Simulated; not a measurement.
# HfTaN2 (R-3m): notebook, part 2 of 2

## (3) Band structure, r2SCAN+U

Contents of input.yaml:

```yaml
crystal:
  lattice:
    - [1.5863159867, 0.915859962, 5.1343890851]
    - [-1.5863159867, 0.915859962, 5.1343890851]
    - [0.0, -1.8317199239, 5.1343890851]
  atoms:
    - { symbol: Ta, position: [0.5, 0.5, 0.5] }
    - { symbol: Hf, position: [0.0, 0.0, 0.0] }
    - { symbol: "N", position: [0.749702, 0.749702, 0.749702] }
    - { symbol: "N", position: [0.250298, 0.250298, 0.250298] }
hamiltonian:
  xc: r2scan
  pseudopotentials: { kind: paw }
  hubbard:
    sites:
      - { species: Hf, l: d, u_eff: 3.0 }
      - { species: Ta, l: d, u_eff: 3.0 }
kpoints:
  mp_grid: { grid: [10, 10, 10] }
  band_path:
    path:
      - [[0.0, 0.0, 0.0], [0.5, 0.0, 0.0], [0.5, 0.1878790436, -0.1878790436]]
      - [[0.8121209564, 0.5, 0.1878790436], [0.5, 0.5, 0.5], [0.0, 0.0, 0.0], [0.3439395218, 0.0, -0.3439395218]]
      - [[0.6560604782, 0.3439395218, 0.0], [0.5, 0.5, 0.0], [0.6560604782, 0.6560604782, 0.1878790436], [0.5, 0.5, 0.5]]
      - [[0.5, 0.0, 0.0], [0.8121209564, 0.3439395218, 0.3439395218]]
    npoints: 14
scf:
  occupations: { method: fermi_dirac, width: 0.05 }
  n_extra_bands: 10
output:
  forces: true
  stress: true
  eigenvalues: true
  fatbands: false
```

Potentials or basis: built-in PAW.

Launch:

```console
> dft run input.yaml --threads 2 --pin off --max-ram 5632MiB --backend cpu --events-out ev --progress --plain --runs-dir out
```

Wall time 22 s (2 threads of Arm Neoverse V1, shared host); peak memory 0.73 GiB.

The run converged. Its results:

| Property | Result |
| --- | --- |
| Free energy | -26446.3019 eV |
| Pressure | 0.8 GPa |
| Largest force | 0.232 eV/Å |
| Band gap on the k mesh | none (metal or under the smearing width) |

Forces in eV/Å, atoms in the order of the input:
```
Ta   0.000  0.000  0.000
Hf   0.000  0.000  0.000
N    0.000  0.000 -0.232
N    0.000  0.000  0.232
```

Stress tensor (GPa, compression positive):
```
0.78 0.00 0.00
0.00 0.78 0.00
0.00 0.00 0.92
```

Levels at the corners of the path, in eV from the Fermi level:
| point | band 22 | band 23 | band 24 | band 25 | band 26 | band 27 |
| --- | --- | --- | --- | --- | --- | --- |
| Γ | -3.78 | -3.73 | -1.29 | -1.29 | -1.15 | 1.45 |
| L | -6.05 | -5.99 | -1.80 | -0.65 | 2.56 | 2.62 |
| B1 | -6.29 | -6.26 | -0.45 | -0.34 | 1.54 | 2.91 |
| B | -6.29 | -6.26 | -0.45 | -0.34 | 1.54 | 2.91 |
| Z | -5.86 | -5.86 | -0.66 | -0.18 | -0.18 | 0.53 |
| Γ | -3.78 | -3.73 | -1.29 | -1.29 | -1.15 | 1.45 |
| X | -6.44 | -6.21 | -0.57 | 0.62 | 0.76 | 2.99 |
| Q | -6.44 | -6.21 | -0.57 | 0.62 | 0.76 | 2.99 |
| F | -4.61 | -4.58 | -4.56 | 2.35 | 2.40 | 3.03 |
| P1 | -5.19 | -4.76 | -3.89 | 2.08 | 2.36 | 2.38 |
| Z | -5.86 | -5.86 | -0.66 | -0.18 | -0.18 | 0.53 |
| L | -6.05 | -5.99 | -1.80 | -0.65 | 2.56 | 2.62 |
| P | -5.19 | -4.76 | -3.89 | 2.08 | 2.36 | 2.38 |

Eigenvalues of the final occupation matrices:
```csv
site,spin,trace,eigenvalues
site 1,1,1.89,0.28 0.28 0.44 0.44 0.45
site 2,1,1.37,0.27 0.27 0.27 0.28 0.28
```

Caveat: spin-orbit coupling is left out, which moves the levels of the heavy elements; U without spin polarisation on a metal has little footing; the PAW data sets come from PBE, with cores solved anew for the run's functional, which leaves a small shift of forces and pressure.

## (4) Band structure, r2SCAN+U

Changes to input.yaml since step 3:

```diff
@@ -15,4 +15,4 @@
     sites:
-      - { species: Hf, l: d, u_eff: 3.0 }
-      - { species: Ta, l: d, u_eff: 3.0 }
+      - { species: Hf, l: d, u_eff: 4.0 }
+      - { species: Ta, l: d, u_eff: 4.0 }
 kpoints:
@@ -33,2 +33,2 @@
   eigenvalues: true
-  fatbands: false
+  fatbands: true
```

Potentials or basis: built-in PAW.

Launch:

```console
> dft run input.yaml --threads 2 --pin off --max-ram 5632MiB --backend cpu --events-out ev --progress --plain --runs-dir out
```

The log of the run:

```text
Warning: RAYON_NUM_THREADS=2 ignored (pool sized by the plan → 2); use --threads N
basis.fft_grid_basis auto: the FFT boxes are laid along the combinations [[1, 0, -1], [0, 1, -1], [0, 0, 1]] of the cell's own vectors, 3.173, 3.173 and 5.451 Å long. The dense box has 24×24×40 points. Along the cell's own vectors, as sized, it would have 40×40×40, 2.78 times as many. Of the 12 symmetry operations that the crystal satisfies within crystal.symmetry.tolerance (time reversal apart; of a slab, those that keep its plane) the dense box along the cell's own vectors carries 12, and the one as laid loses 8 of those. basis.fft_grid_basis: typed keeps the cell's own vectors: state it where this run's energies or levels are differenced outside the engine with another run's, or held beside a run that keeps those vectors.
[... 88 lines left out ...]
  k-point 1: bands = ["-48.3878", "-42.6951", "-14.4085", "-14.1505", "-14.1098", "-10.8750", "-10.5413", "-10.4809", "3.8573", "6.2778", "8.9244", "8.9280", "8.9376", "8.9705", "8.9745", "9.0137", "9.0194", "13.3229", "16.0303", "16.0341", "18.1686", "18.8579", "18.8677", "21.6750", "22.3154", "22.3834", "24.9094", "24.9216", "25.3682", "25.7433", "25.9756", "26.1354", "28.2282", "31.2882", "31.6767"]
  k-point 2: bands = ["-48.3808", "-42.6859", "-14.3640", "-14.2834", "-14.1390", "-10.8466", "-10.7355", "-10.5215", "4.4012", "6.0844", "8.9311", "8.9386", "8.9489", "8.9579", "8.9716", "8.9959", "9.0039", "14.0034", "16.2440", "16.2963", "16.4728", "18.0579", "18.2272", "21.3848", "23.3906", "23.4088", "24.4805", "25.5168", "25.6072", "25.8092", "26.1367", "28.2464", "29.0198", "31.4024", "31.4482"]
  k-point 115: bands = ["-48.3982", "-42.6932", "-14.3844", "-14.0976", "-14.0976", "-10.9664", "-10.4661", "-10.4661", "4.8905", "4.9157", "8.9137", "8.9199", "8.9199", "8.9349", "8.9739", "8.9739", "9.0210", "15.5120", "15.8107", "17.1277", "17.1277", "17.1971", "17.1971", "22.3294", "22.8576", "22.8576", "23.6268", "24.5025", "24.5025", "27.5478", "27.6538", "27.6538", "27.7818", "28.5994", "28.5994"]
Occupation matrices written to <dir>
```

occupation_matrices:

```text
# The occupation matrices of the corrected shells as a run of the program 0.0.0 ended. An entry of
# hamiltonian.hubbard.sites starts from them by `starting_ns: <path of this file>`, where that key's refused
# combinations let it.
# Free energy -26444.175169 eV.
# projection_atom_Ta: [Kr 4d10 4f14] 5s2 5p6 5d3 6s2
[... 27 lines left out ...]
  site1_d:
    matrix:
      - [0.26451038671888033, 3.2526065174565133e-19, -1.5222198501696482e-14, -2.117230002429693e-15, 0.0]
      - [1.0842021724855044e-19, 0.2618104548202343, 0.0, -2.168404344971009e-19, -0.0003857993238598446]
      - [-1.5222198501696482e-14, -2.168404344971009e-19, 0.2618104548202393, -0.00038579932395795143, 0.0]
      - [-2.1206994493816467e-15, -2.168404344971009e-19, -0.00038579932395795165, 0.2769302919957468, 0.0]
      - [8.673617379884035e-19, -0.00038579932385984523, 0.0, 0.0, 0.2769302919957517]
```

Run time: 26 s. Hardware: 2 threads of Arm Neoverse V1, shared host; peak memory 0.72 GiB.

Results:

```
Free energy            : -26444.1752 eV
Pressure               : 2.4 GPa
Largest force          : 0.369 eV/Å
Band gap on the k mesh : none (metal or under the smearing width)
```

Forces on the atoms (eV/Å):
```
Ta   0.000  0.000  0.000
Hf   0.000  0.000  0.000
N    0.000  0.000 -0.369
N    0.000  0.000  0.369
```

Levels at the corners of the path, in eV from the Fermi level:
| point | band 20 | band 21 | band 22 | band 23 | band 24 | band 25 | band 26 | band 27 | band 28 | band 29 |
| --- | --- | --- | --- | --- | --- | --- | --- | --- | --- | --- |
| Γ | -7.13 | -3.82 | -3.82 | -3.77 | -1.27 | -1.27 | -1.15 | 1.55 | 1.59 | 1.59 |
| L | -6.69 | -6.68 | -6.04 | -5.99 | -1.83 | -0.58 | 2.53 | 2.62 | 4.12 | 4.60 |
| B1 | -6.83 | -6.59 | -6.28 | -6.25 | -0.46 | -0.33 | 1.52 | 2.96 | 3.78 | 3.87 |
| B | -6.83 | -6.59 | -6.28 | -6.25 | -0.46 | -0.33 | 1.52 | 2.96 | 3.78 | 3.87 |
| Z | -5.93 | -5.93 | -5.86 | -5.86 | -0.73 | -0.20 | -0.20 | 0.57 | 1.45 | 1.45 |
| Γ | -7.13 | -3.82 | -3.82 | -3.77 | -1.27 | -1.27 | -1.15 | 1.55 | 1.59 | 1.59 |
| X | -6.80 | -6.56 | -6.43 | -6.19 | -0.58 | 0.63 | 0.73 | 3.02 | 3.39 | 4.11 |
| Q | -6.80 | -6.56 | -6.43 | -6.19 | -0.58 | 0.63 | 0.73 | 3.02 | 3.39 | 4.11 |
| F | -7.02 | -6.67 | -4.65 | -4.61 | -4.55 | 2.33 | 2.40 | 3.04 | 3.62 | 4.00 |
| P1 | -6.99 | -6.93 | -5.21 | -4.79 | -3.89 | 2.08 | 2.36 | 2.38 | 3.72 | 4.58 |
| Z | -5.93 | -5.93 | -5.86 | -5.86 | -0.73 | -0.20 | -0.20 | 0.57 | 1.45 | 1.45 |
| L | -6.69 | -6.68 | -6.04 | -5.99 | -1.83 | -0.58 | 2.53 | 2.62 | 4.12 | 4.60 |
| P | -6.99 | -6.93 | -5.21 | -4.79 | -3.89 | 2.08 | 2.36 | 2.38 | 3.72 | 4.58 |

Eigenvalues of the final occupation matrices:
| site | spin | trace | eigenvalues |
| --- | --- | --- | --- |
| site 1 | 1 | 1.89 | 0.27 0.27 0.44 0.44 0.46 |
| site 2 | 1 | 1.34 | 0.26 0.26 0.26 0.28 0.28 |

Caveat: spin-orbit coupling is left out, which moves the levels of the heavy elements; U without spin polarisation on a metal has little footing; the PAW data sets come from PBE, with cores solved anew for the run's functional, which leaves a small shift of forces and pressure.

## (5) The runs side by side

```csv
U,gap on the mesh (eV),pressure (GPa),largest force (eV/Å)
"Hf d U = 2 eV, Ta d U = 2 eV",none,-0.6,0.11
"Hf d U = 3 eV, Ta d U = 3 eV",none,0.8,0.23
"Hf d U = 4 eV, Ta d U = 4 eV",none,2.4,0.37
```

Alike in all rows: task band structure; level r2SCAN+U; potentials or basis built-in PAW; no spin polarisation; cell as given; k mesh 10 × 10 × 10; cutoff (eV) 500; smearing fermi-dirac 0.05 eV.

Every run on the cell as given and a fine mesh finds a metal.

Caveats: spin-orbit coupling is left out, which moves the levels of the heavy elements; U without spin polarisation on a metal has little footing; the PAW data sets come from PBE, with cores solved anew for the run's functional, which leaves a small shift of forces and pressure.

Absolute energies hang on the potentials; compare differences alone.
